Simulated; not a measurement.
# NbRu3: stress in a strained cell

NbRu3 is deformed so: equal xx and yy strain of -1 %. What stress and forces result, by LAPW, PAW and all-electron datasets made for the crystal?

Computed with an electronic-structure code (DFT LDA, scalar-relativistic, unless a step's input says otherwise).

## Step 1: The system as given

The structure is cubic, space group Pm-3m (No. 221). The conventional cell has a = 3.880 Å, b = 3.880 Å, c = 3.880 Å, α = 90.00°, β = 90.00°, γ = 90.00°. Nb (site symmetry m-3m) has 12 Ru at 2.74 Å as nearest neighbours. Ru (site symmetry 4/mmm) is surrounded by 4 Nb at 2.74 Å and 8 Ru at 2.74 Å.

Coordinates:

```
CELL_PARAMETERS angstrom
3.88000 0.00000 0.00000
0.00000 3.88000 0.00000
0.00000 0.00000 3.88000
ATOMIC_POSITIONS crystal
Nb 0.00000 0.00000 0.00000
Ru 0.00000 0.50000 0.50000
Ru 0.50000 0.00000 0.50000
Ru 0.50000 0.50000 0.00000
```

Atoms are numbered in the order of the input: Nb1, Ru2, Ru3, Ru4.

## Step 2: The deformed structure

Space group Pm-3m before, P4/mmm after.

## Step 3: All-electron LAPW

Contents of input.yaml:

```yaml
crystal:
  lattice:
    - [3.8412, 0.0, 0.0]
    - [0.0, 3.8412, 0.0]
    - [0.0, 0.0, 3.88]
  atoms:
    - { symbol: Nb, position: [0.0, 0.0, 0.0] }
    - { symbol: Ru, position: [0.0, 0.5, 0.5] }
    - { symbol: Ru, position: [0.5, 0.0, 0.5] }
    - { symbol: Ru, position: [0.5, 0.5, 0.0] }
kpoints:
  mp_grid: { grid: [9, 9, 9] }
  band_path:
    path:
      - [0.0, 0.0, 0.0]
      - [0.0, 0.5, 0.0]
      - [0.5, 0.5, 0.0]
      - [0.0, 0.0, 0.0]
      - [0.0, 0.0, 0.5]
      - [0.0, 0.5, 0.5]
      - [0.5, 0.5, 0.5]
      - [0.0, 0.0, 0.5]
      - [0.0, 0.5, 0.0]
    npoints: 5
scf:
  occupations: { method: fermi_dirac, width: 0.05 }
hamiltonian:
  xc: lda
  pseudopotentials: { kind: all_electron, lapw: { basis_error: 0.001 } }
output:
  forces: true
  stress: true
  eigenvalues: true
```

Run with:

```bash
dft run input.yaml --threads 1 --pin off --max-ram 4096MiB --backend cpu --events-out ev --progress --plain --runs-dir out
```

The log of the run:

```text
LAPW: plane waves up to 8.356 Å⁻¹, error target 1.0e-3 eV per atom; small_component_spin mean_spin; Nb in spheres of 1.358 Å, 29 of its electrons in bands, Dirac shells []; Ru in spheres of 1.358 Å, 26 of its electrons in bands, Dirac shells []
Engine: dft
Pseudopotentials: kind: all_electron
Pseudopotential: Nb, LAPW, valence charge 29, Koelling and Harmon's equation, gaussian nucleus
Pseudopotential: Ru, LAPW, valence charge 26, Koelling and Harmon's equation, gaussian nucleus
Functional definition: SPW92
  exchange = slater_x
  correlation = pw_c
Crystal: 4 atoms, lattice volume = 57.249 Å³
Basis set: ecut = 266.00248753108133 eV, 587 PW (Γ), exchange–correlation at level 2
Bands: 65, of which v1, the nominal top of the filled ones, is band 54 counted from 1 (53 counted from 0)
Symmetry: 16 space group operations
Space group: P4/mmm (ITA 123), of the structure as read, at distance tolerance 3.9e-5 Å
k-points: 75 of 729
Non-local potential: Nb, projectors of the file, none
Non-local potential: Ru, projectors of the file, none
Initial density: superposition of atomic densities (chi_scale 0.1, normalization cell, long waves kept (reshape's long-wave potential 0.00 eV rms))
Initial wavefunctions: plane waves of lowest kinetic energy (no species holds an atomic orbital)
Functional: x = slater, c = lda
iter 1 solved again at ethr=6.20e-4 eV; its pass at ethr=1.00e-1 eV (dr2=6.63e-1 eV) is discarded
SCF iter   1: F=—  HF=-473363.839790 eV  |F-HF|=—  |Δ(HF+E_count)|=         —  Δρ=4.52e-2  dr2=6.66e-1  ethr=6.20e-4  ⟨swp⟩=2.4  Hψ=30575  notcnv=0
preconditioner: auto → Kerker (q_TF=auto, 3.028 Å⁻¹)  [metal: Δε(μ)=0.012 eV  Ē_g=7.799 eV  σ=0.050 eV  W_gap=0.06  n_scr=26 (ndim 8)  ℏωp=26.4 eV  f_vac=0.000  D(μ)=4.85/eV (n_scr^D=56)]
SCF iter   2: F=—  HF=-473362.020080 eV  |F-HF|=—  |Δ(HF+E_count)|=    1.82e0  Δρ=4.10e-2  dr2=2.14e0  ethr=6.20e-4  ⟨swp⟩=2.5  Hψ=15195  notcnv=0
SCF iter   3: F=—  HF=-473361.575550 eV  |F-HF|=—  |Δ(HF+E_count)|=   4.45e-1  Δρ=1.75e-2  dr2=1.94e-1  ethr=6.20e-4  ⟨swp⟩=2.3  Hψ=13774  notcnv=0
SCF iter   4: F=—  HF=-473361.467541 eV  |F-HF|=—  |Δ(HF+E_count)|=   1.08e-1  Δρ=1.07e-2  dr2=5.68e-2  ethr=1.81e-4  ⟨swp⟩=2.0  Hψ=14219  notcnv=0
SCF iter   5: F=—  HF=-473361.503502 eV  |F-HF|=—  |Δ(HF+E_count)|=         —  Δρ=1.63e-2  dr2=3.28e-1  ethr=5.31e-5  ⟨swp⟩=2.0  Hψ=14359  notcnv=0
the basis was enlarged: its passes take 757.7 KiB over the memory plan, 1 of 1 planned eigensolver slots
SCF iter   6: F=—  HF=-473361.441218 eV  |F-HF|=—  |Δ(HF+E_count)|=   6.23e-2  Δρ=4.47e-3  dr2=2.04e-2  ethr=5.31e-5  ⟨swp⟩=2.0  Hψ=12609  notcnv=0
iter 7 solved again at ethr=1.81e-6 eV; its pass at ethr=1.90e-5 eV (dr2=1.93e-3 eV) is discarded
SCF iter   7: F=—  HF=-473361.438989 eV  |F-HF|=—  |Δ(HF+E_count)|=   2.23e-3  Δρ=1.28e-3  dr2=1.93e-3  ethr=1.81e-6  ⟨swp⟩=2.0  Hψ=23536  notcnv=0
SCF iter   8: F=—  HF=-473361.438758 eV  |F-HF|=—  |Δ(HF+E_count)|=   2.31e-4  Δρ=3.65e-4  dr2=1.57e-4  ethr=1.81e-6  ⟨swp⟩=2.0  Hψ=14335  notcnv=0
SCF iter   9: F=—  HF=-473361.438740 eV  |F-HF|=—  |Δ(HF+E_count)|=   1.80e-5  Δρ=1.01e-4  dr2=1.33e-5  ethr=1.47e-7  ⟨swp⟩=2.0  Hψ=14337  notcnv=0
SCF iter  10: F=—  HF=-473361.438737 eV  |F-HF|=—  |Δ(HF+E_count)|=   2.51e-6  Δρ=4.03e-5  dr2=1.93e-6  ethr=1.25e-8  ⟨swp⟩=2.0  Hψ=14336  notcnv=0
SCF iter  11: F=—  HF=-473361.438737 eV  |F-HF|=—  |Δ(HF+E_count)|=   4.21e-7  Δρ=1.40e-5  dr2=1.93e-7  ethr=1.80e-9  ⟨swp⟩=2.0  Hψ=14336  notcnv=0
SCF iter  12: F=—  HF=-473361.438737 eV  |F-HF|=—  |Δ(HF+E_count)|=   2.77e-8  Δρ=6.53e-6  dr2=4.89e-8  ethr=1.80e-10  ⟨swp⟩=2.1  Hψ=14342  notcnv=0
SCF iter  13: F=-473361.438737 eV  HF=-473361.438737 eV  |F-HF|=6.87e-9  |Δ(HF+E_count)|=   6.81e-9  Δρ=1.64e-6  dr2=2.50e-9  ethr=4.57e-11  ⟨swp⟩=2.0  Hψ=14336  notcnv=0
SCF 1 converged in 13 iterations: F = -473361.438737 eV  dr2 = 2.50e-9
NSCF: frozen V_eff on 41 k-points
SCF converged after 13 iterations
Free energy (F): -473361.438737 eV
Harris-Foulkes:  -473361.438737 eV  (|F-HF|=6.87e-9)
Internal energy: -473361.395315 eV  (E = F + TS)
E sigma→0 (E₀):  -473361.417026 eV
Entropy (-TS):   -0.043422 eV (-10.856 meV/atom)
Fermi energy:    24.183574 eV
--- Per-component energies (eV) ---
  E_band       = -11039.204119
  E_kinetic    = 491542.165196
  E_xc         = -13688.947304
  E_electrostatic = -951214.613207  (all electrons and nuclei)
  E_smearing   = -0.043422  (= −TS)
  E_closure    = 0.000000  (closes the sum)
  E_atoms      = -473317.522674  (free atoms, spherical and without spin; not in F)
  Σ components = -473361.438737   (vs F -473361.438737, Δ=0.00e0)
  Basis errors (estimates in eV, not in F): energy 1.8e-4 per atom: plane waves 1.5e-4 (7.7e-5 summed), levels above the bands 1.0e-98, relativity 4.4e-9, radial functions 3.2e-5, core shells 6.6e-7; eigenvalues (radial functions only) 1.1e-6; not estimated: angular momenta, meshes, grids; target (lapw.basis_error) 1.0e-3; muffin-tin radii Nb 1.358 Å, Ru 1.358 Å
--- Forces (eV/Å), atoms counted from 1 ---
  atom   1  Nb    -0.00000000     0.00000000     0.00000000
  atom   2  Ru     0.00000000     0.00000000     0.00000000
  atom   3  Ru    -0.00000000    -0.00000000     0.00000000
  atom   4  Ru     0.00000000     0.00000000     0.00000000
  max |Σ_I F_I| component: 1.58e-30 eV/Å
--- Stress (GPa, compression-positive) ---
       -5.370365       0.000000       0.000000
        0.000000      -5.370365       0.000000
        0.000000       0.000000      -7.102294
  P = ⅓ Tr σ = -5.9477 GPa (-59.477 kbar)
--- Band table (eV; the first three rows and the last of 75) ---
  k-point 0: bands = ["-318.2340", "-318.2340", "-318.2336", "-245.1449", "-245.1449", "-245.1429", "-245.1429", "-245.1418", "-245.1418", "-245.1351", "-245.1331", "-245.1331", "-245.1266", "-245.1266", "-245.1131", "-245.1077", "-245.1077", "-245.1012", "-168.4967", "-168.4959", "-168.4840", "-168.4840", "-168.4838", "-48.1175", "-47.9681", "-47.9674", "-30.3431", "-18.4469", "-18.4469", "-18.4384", "-18.0337", "-18.0337", "-18.0273", "-17.8250", "-17.8250", "-17.8189", "-6.4713", "-6.4691", "-6.4691", "16.8829", "18.3717", "18.3746", "18.5343", "18.9741", "18.9741", "18.9862", "22.2878", "22.4069", "22.4069", "24.6225", "24.7517", "26.0326", "26.5508", "26.5508", "26.6321", "27.9112", "27.9391", "28.1140", "28.3204", "28.3204", "29.0258", "29.0258", "29.1260", "36.5006", "36.6815"]
  k-point 1: bands = ["-318.2340", "-318.2340", "-318.2336", "-245.1449", "-245.1449", "-245.1429", "-245.1429", "-245.1418", "-245.1418", "-245.1351", "-245.1331", "-245.1331", "-245.1266", "-245.1266", "-245.1131", "-245.1077", "-245.1077", "-245.1012", "-168.4967", "-168.4959", "-168.4840", "-168.4840", "-168.4838", "-48.1136", "-47.9712", "-47.9681", "-30.3435", "-18.4364", "-18.4364", "-18.4199", "-18.0373", "-18.0373", "-18.0286", "-17.8379", "-17.8319", "-17.8319", "-6.4826", "-6.4720", "-6.4720", "17.0576", "18.4939", "18.5056", "18.6474", "19.0610", "19.1036", "19.1036", "22.1561", "22.4994", "22.4994", "24.4690", "24.7803", "25.8358", "25.8358", "25.8635", "26.6326", "27.2373", "27.7929", "27.8491", "27.8491", "28.0219", "29.1144", "29.9788", "29.9788", "36.2452", "36.8832"]
  k-point 2: bands = ["-318.2340", "-318.2340", "-318.2336", "-245.1449", "-245.1449", "-245.1429", "-245.1429", "-245.1418", "-245.1418", "-245.1351", "-245.1331", "-245.1331", "-245.1266", "-245.1266", "-245.1131", "-245.1077", "-245.1077", "-245.1012", "-168.4967", "-168.4959", "-168.4840", "-168.4840", "-168.4838", "-48.1029", "-47.9820", "-47.9680", "-30.3444", "-18.4075", "-18.4075", "-18.3667", "-18.0491", "-18.0491", "-18.0319", "-17.8922", "-17.8492", "-17.8492", "-6.5110", "-6.4794", "-6.4794", "17.5560", "18.8056", "18.8827", "18.9746", "19.2804", "19.4869", "19.4869", "21.7964", "22.7610", "22.7610", "24.0528", "24.5664", "24.5664", "24.8343", "25.3812", "25.9281", "26.6339", "27.0661", "27.0661", "27.4494", "27.4661", "29.0879", "31.4918", "31.4918", "35.8339", "37.0021"]
  k-point 74: bands = ["-318.2340", "-318.2340", "-318.2336", "-245.1449", "-245.1449", "-245.1429", "-245.1429", "-245.1418", "-245.1418", "-245.1351", "-245.1331", "-245.1331", "-245.1266", "-245.1266", "-245.1131", "-245.1077", "-245.1077", "-245.1012", "-168.4967", "-168.4959", "-168.4840", "-168.4840", "-168.4838", "-48.0210", "-48.0174", "-48.0116", "-30.3397", "-18.6410", "-18.3851", "-18.3679", "-18.3678", "-17.8731", "-17.8665", "-17.8289", "-17.8282", "-17.8216", "-6.5013", "-6.4963", "-6.4952", "18.7436", "18.8030", "18.8035", "19.1149", "21.7582", "21.8010", "21.9438", "22.1492", "22.3045", "22.3614", "22.6404", "22.7799", "24.7817", "24.9952", "25.0080", "25.5541", "26.0913", "26.6073", "26.6340", "27.7116", "27.7214", "28.1840", "28.3256", "28.3874", "35.0386", "35.0736"]
```

It took 2.5 min on 1 thread of Arm Neoverse V1, shared host; peak memory 0.86 GiB.

In short: pressure -5.95 GPa; no gap.

(Continued in part 2 of 2.)
